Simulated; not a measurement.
MoRh under changes of volume

One of the cells (15.015 Å³/atom); the others are scaled copies at fixed shape and fractional positions:

```
Rh Mo
1.0
     2.79543    0.00000    0.00000
    -1.39772    2.42092    0.00000
     0.00000    0.00000    4.43737
Rh Mo
1 1
Direct
  0.33333 0.66667 0.00000
  0.00000 0.00000 0.50000
```

The cell comes from a database or a generator and needn't be the stable form of this composition.

```yaml
Program: an electronic-structure code
Functional: PBEsol
Potentials_or_basis: all-electron LAPW, scalar-relativistic
Cutoff: 275 eV (chosen from the basis error)
Basis_error_allowed: 0.0005 eV/atom
k_mesh: 11 × 11 × 6
Occupations: fermi-dirac, width 0.05 eV
Spin: no spin polarisation
```

```tsv
volume (Å³/atom)	energy over the lowest point (meV/atom)	pressure (GPa)
14.114	1.47	4.0
14.414	0.00	-2.2
14.715	9.47	-7.7
15.015	28.67	-12.6
15.315	?	?
15.616	91.97	-20.7
15.916	134.22	-24.1
```

What does the run at 15.315 Å³/atom give?

Energy over the lowest point 56.49 meV/atom; pressure -16.9 GPa.

Worked out: A Birch-Murnaghan fit of order 3 (a polynomial in V^(-2/3)) to the other rows has its minimum at 14.30 Å³/atom with B0 = V·E''(V) = 290 GPa and B' = 4.7 at fixed shape and positions, which overstates the stiffness. It gives 56.43 meV/atom at 15.315 Å³/atom, against the run's 56.49, and -dE/dV = -17.0 GPa, against -16.9.

Energies are extrapolated to zero smearing.

Time and hardware: 7 timed runs behind this (PBEsol single point; inputs of 2 atoms) needed 39 to 42 s of wall time each (median 41 s), on one thread of Arm Neoverse V2. Launch command: `dft run input.yaml --threads 1 --pin off --max-ram 3072MiB --backend cpu --events-out ev --progress --plain --runs-dir out`. The hosts were shared, and the program was a development build.
